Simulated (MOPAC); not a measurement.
# C4H5NO2 (succinimide) at PM6-D3

What is the adiabatic ionisation energy of C4H5NO2 (succinimide) at PM6-D3? 

The results are computed with MOPAC 23.2.5.

8 further runs of the same task are left out: 8 set aside as unsound or not needed.

**Experimental background.**

From CRC Handbook of Chemistry and Physics, for the gas at 298.15 K: heat of formation -89.7 kcal/mol.

The runs below are set against these values where they give the same quantity.

## (1) The structure to begin with

C4H5NO2 has 12 atoms, charge 0, and is taken as a singlet. As SMILES, `O=C1CCC(=O)N1`. All atoms were displaced at random from a relaxed shape. The run starts from this shape.

Bond lengths: O1–C2 1.204 Å, C2–C3 1.537 Å, C3–C4 1.537 Å, C4–C5 1.499 Å, C5–O6 1.199 Å, C2–N7 1.384 Å, C5–N7 1.373 Å, C3–H8 1.069 Å, C3–H9 1.083 Å, C4–H10 1.102 Å, C4–H11 1.097 Å, N7–H12 0.994 Å. Some angles: O1–C2–C3 126.0°, O1–C2–N7 126.4°, C3–C2–N7 107.6°, C2–C3–C4 103.4°, C3–C4–C5 106.7°, C4–C5–O6 127.3°, C4–C5–N7 107.4°, O6–C5–N7 125.2°, C2–N7–C5 114.9°, C2–C3–H8 108.5°.

## (2) A geometry optimisation at PM6-D3

calc.mop

```
PM6-D3 EF CYCLES=300 DISP GRADIENTS GNORM=0.05 PRECISE THREADS=1 AUX(PRECISION=6)
job C4H5NO2

O      1.645770    -0.880796     1.682703
C      0.891862    -0.394796     0.878950
C     -0.353129    -1.071547     0.284059
C     -0.906323    -0.011261    -0.681872
C      0.009021     1.172572    -0.593302
O     -0.075323     2.204080    -1.198707
N      1.004391     0.856324     0.298265
H     -0.050013    -1.978855    -0.194088
H     -1.025244    -1.311626     1.098692
H     -0.968728    -0.371168    -1.721310
H     -1.918074     0.324254    -0.422352
H      1.749192     1.465604     0.547746
```

Run with:

```bash
$ mopac calc.mop
```

calc.out:

```text
MOPAC v23.2.5
PM6-D3 CALCULATION RESULTS
[...]
 *  GNORM      - EXIT WHEN GRADIENT NORM DROPS BELOW 0.050
[...]
           Empirical Formula: C4 H5 N O2  =    12 atoms
      MOLECULAR POINT GROUP   :   C2v
[...]
 CYCLE:     1 TIME:   0.006 TIME LEFT:  2.00D  GRAD.:   110.072 HEAT: -89.08678
[...]
 CYCLE:    35 TIME:   0.002 TIME LEFT:  2.00D  GRAD.:     0.039 HEAT: -94.11744
[...]
     SCF FIELD WAS ACHIEVED
[...]
                              SUM =        -94.11744 KCAL/MOL = FINAL HEAT OF FORMATION
          TOTAL ENERGY            =      -1321.21035 EV
          ELECTRONIC ENERGY       =      -4964.73474 EV
          CORE-CORE REPULSION     =       3643.52439 EV
          COSMO AREA              =        125.18 SQUARE ANGSTROMS
          COSMO VOLUME            =        112.46 CUBIC ANGSTROMS
          GRADIENT NORM           =          0.03901          =       0.01126 PER ATOM
          IONIZATION POTENTIAL    =         10.857981 EV
          HOMO LUMO ENERGIES (EV) =        -10.858 -0.206
          NO. OF FILLED LEVELS    =         19
          MOLECULAR WEIGHT        =         99.0890         POINT GROUP:  C2v
[...]
              NET ATOMIC CHARGES AND DIPOLE CONTRIBUTIONS
  ATOM NO.   TYPE          CHARGE      No. of ELECS.   s-Pop       p-Pop
    1          O          -0.467710        6.4677     1.84987     4.61784
    2          C           0.621454        3.3785     1.08136     2.29718
    3          C          -0.386662        4.3867     1.10534     3.28132
    4          C          -0.386697        4.3867     1.10533     3.28136
    5          C           0.621447        3.3786     1.08135     2.29720
    6          O          -0.467727        6.4677     1.84987     4.61786
    7          N          -0.597128        5.5971     1.53746     4.05966
    8          H           0.189138        0.8109     0.81086
    9          H           0.189132        0.8109     0.81087
   10          H           0.189144        0.8109     0.81086
   11          H           0.189132        0.8109     0.81087
   12          H           0.306475        0.6935     0.69352
 DIPOLE           X         Y         Z       TOTAL
 POINT-CHG.    -2.599    -2.198    -0.803     3.497
 HYBRID         0.421     0.357     0.131     0.567
 SUM           -2.178    -1.841    -0.673     2.930
[...]
 * JOB ENDED NORMALLY *
[...]
```

It took 0.12 s on 1 thread of Arm Neoverse V2, shared host.

Step by step:

```csv
step,energy from the first frame kept (eV),largest force (eV/Å)
0,0.0000,2.5207
2,-0.1368,2.2979
4,-0.1931,1.1223
6,-0.2074,0.4678
8,-0.2120,0.4548
10,-0.2153,0.2509
12,-0.2166,0.2988
14,-0.2177,0.1240
16,-0.2181,0.0219
18,-0.2181,0.0077
20,-0.2181,0.0034
22,-0.2181,0.0024
24,-0.2181,0.0012
26,-0.2181,0.0014
28,-0.2181,0.0022
30,-0.2181,0.0023
32,-0.2181,0.0014
34,-0.2181,0.0010
```

After the run. Bond lengths: O1–C2 1.203 Å, C2–C3 1.521 Å, C3–C4 1.535 Å, C4–C5 1.521 Å, C5–O6 1.203 Å, C2–N7 1.428 Å, C5–N7 1.428 Å, C3–H8 1.108 Å, C3–H9 1.108 Å, C4–H10 1.108 Å, C4–H11 1.108 Å, N7–H12 1.017 Å. Some angles: O1–C2–C3 129.3°, O1–C2–N7 123.4°, C3–C2–N7 107.3°, C2–C3–C4 106.2°, C3–C4–C5 106.2°, C4–C5–O6 129.3°, C4–C5–N7 107.3°, O6–C5–N7 123.4°, C2–N7–C5 113.0°, C2–C3–H8 110.1°.

## (3) The doublet cation: a geometry optimisation at PM6-D3

calc.mop

```
GNORM=0.05 UHF CHARGE=1 DISP CYCLES=300 PM6-D3 THREADS=1 AUX(PRECISION=6)
PM6-D3 optimise

O      1.663341 1    -0.880039 1     1.697395 1
C      0.894882 1    -0.428577 1     0.889081 1
C     -0.350158 1    -1.060829 1     0.285235 1
C     -0.928726 1    -0.021770 1    -0.685811 1
C     -0.002671 1     1.183273 1    -0.617202 1
O     -0.068081 1     2.229278 1    -1.208230 1
N      1.031238 1     0.872928 1     0.317579 1
H     -0.088718 1    -2.011064 1    -0.220031 1
H     -1.065327 1    -1.334504 1     1.085404 1
H     -0.985459 1    -0.400744 1    -1.724915 1
H     -1.961767 1     0.275535 1    -0.419262 1
H      1.786478 1     1.512627 1     0.551972 1
```

Run with:

```bash
$ mopac calc.mop
```

calc.out:

```text
MOPAC v23.2.5
PM6-D3 CALCULATION RESULTS
[...]
 *  GNORM      - EXIT WHEN GRADIENT NORM DROPS BELOW 0.050
[...]
           Empirical Formula: C4 H5 N O2  =    12 atoms
      MOLECULAR POINT GROUP   :   C2v
[...]
 CYCLE:     1 TIME:   0.018 TIME LEFT:  2.00D  GRAD.:   148.863 HEAT:  145.4351
[...]
 CYCLE:    41 TIME:   0.002 TIME LEFT:  2.00D  GRAD.:     0.048 HEAT:  138.0550
[...]
     SCF FIELD WAS ACHIEVED
[...]
                              SUM =        138.05501 KCAL/MOL = FINAL HEAT OF FORMATION
          TOTAL ENERGY            =      -1311.14286 EV
          ELECTRONIC ENERGY       =      -4936.78265 EV
          CORE-CORE REPULSION     =       3625.63978 EV
          COSMO AREA              =        125.67 SQUARE ANGSTROMS
          COSMO VOLUME            =        112.94 CUBIC ANGSTROMS
          GRADIENT NORM           =          0.04755          =       0.01373 PER ATOM
          IONIZATION POTENTIAL    =         16.417264 EV
          ALPHA SOMO LUMO (EV)    =        -16.469 -6.184
          BETA  SOMO LUMO (EV)    =        -16.417 -8.852
          NO. OF ALPHA ELECTRONS  =         19
          NO. OF BETA  ELECTRONS  =         18
          MOLECULAR WEIGHT        =         99.0890         POINT GROUP:  C2v
[...]
              NET ATOMIC CHARGES AND DIPOLE CONTRIBUTIONS
  ATOM NO.   TYPE          CHARGE      No. of ELECS.   s-Pop       p-Pop
    1          O          -0.242005        6.2420     1.84747     4.39454
    2          C           0.599033        3.4010     1.11042     2.29054
    3          C          -0.397094        4.3971     1.10921     3.28789
    4          C          -0.236213        4.2362     1.11350     3.12271
    5          C           0.331674        3.6683     1.11587     2.55246
    6          O           0.128126        5.8719     1.90740     3.96447
    7          N          -0.424382        5.4244     1.53962     3.88476
    8          H           0.236640        0.7634     0.76336
    9          H           0.236734        0.7633     0.76327
   10          H           0.217813        0.7822     0.78219
   11          H           0.217859        0.7821     0.78214
   12          H           0.331813        0.6682     0.66819
 DIPOLE           X         Y         Z       TOTAL
 POINT-CHG.    -2.970     0.217    -2.337     3.786
 HYBRID         0.613     0.949    -0.033     1.130
 SUM           -2.357     1.166    -2.370     3.540
[...]
                    (S**2)  =    0.806813
[...]
 * JOB ENDED NORMALLY *
[...]
```

Wall time 0.16 s (1 thread of Arm Neoverse V2, shared host).

The path in brief:

```csv
step,energy from the first frame kept (eV),largest force (eV/Å)
0,0.0000,4.1297
2,-0.2265,2.8107
4,-0.2792,1.3207
6,-0.3045,0.7068
8,-0.3136,0.2066
10,-0.3173,0.1753
12,-0.3189,0.2020
14,-0.3197,0.0287
16,-0.3199,0.0165
18,-0.3199,0.0127
20,-0.3200,0.0057
22,-0.3200,0.0057
24,-0.3200,0.0048
26,-0.3200,0.0031
28,-0.3200,0.0024
30,-0.3200,0.0021
32,-0.3200,0.0019
34,-0.3200,0.0047
36,-0.3200,0.0018
38,-0.3200,0.0033
40,-0.3200,0.0009
```

After the run. Bond lengths: O1–C2 1.179 Å, C2–C3 1.506 Å, C3–C4 1.533 Å, C4–C5 1.541 Å, C5–O6 1.272 Å, C2–N7 1.519 Å, C5–N7 1.352 Å, C3–H8 1.121 Å, C3–H9 1.121 Å, C4–H10 1.116 Å, C4–H11 1.116 Å, N7–H12 1.030 Å. Some angles: O1–C2–C3 136.9°, O1–C2–N7 118.0°, C3–C2–N7 105.1°, C2–C3–C4 108.6°, C3–C4–C5 103.6°, C4–C5–O6 120.4°, C4–C5–N7 111.2°, O6–C5–N7 128.4°, C2–N7–C5 111.6°, C2–C3–H8 110.0°.

## (4) Outcome

Level: PM6-D3.

| quantity | value |
| --- | --- |
| run 1, PM6-D3: total energy at the end | -48.55358 Eh |
| run 1, PM6-D3: dipole moment | 2.93 D |
| run 1, PM6-D3: HOMO energy | -10.86 eV |
| run 1, PM6-D3: LUMO energy | -0.21 eV |
| run 1, PM6-D3: HOMO–LUMO gap | 10.65 eV |
| run 1, PM6-D3: dispersion energy | -9.66 kJ/mol |
| run 1, PM6-D3: heat of formation | -94.1 kcal/mol |
| doublet cation: total energy at the end | -48.18361 Eh |
| doublet cation: HOMO energy (over α and β) | -16.42 eV |
| doublet cation: LUMO energy (over α and β) | -8.85 eV |
| doublet cation: dispersion energy | -9.62 kJ/mol |
| doublet cation: heat of formation | 138.1 kcal/mol |
| doublet cation: ⟨S²⟩ | 0.807 |
| adiabatic ionisation energy (to the doublet cation, no zero-point term) | 10.068 eV |

**Reading.** The adiabatic ionisation energy (to the doublet cation, no zero-point term) is 10.07 eV (971 kJ/mol). The optimisation (run 1, PM6-D3) took 34 steps and changed the energy by -0.218 eV. The measured heat of formation at 298 K is -89.7 kcal/mol (CRC Handbook of Chemistry and Physics); the method is off by -4.4 kcal/mol. The optimisation (doublet cation) took 40 steps and changed the energy by -0.320 eV.
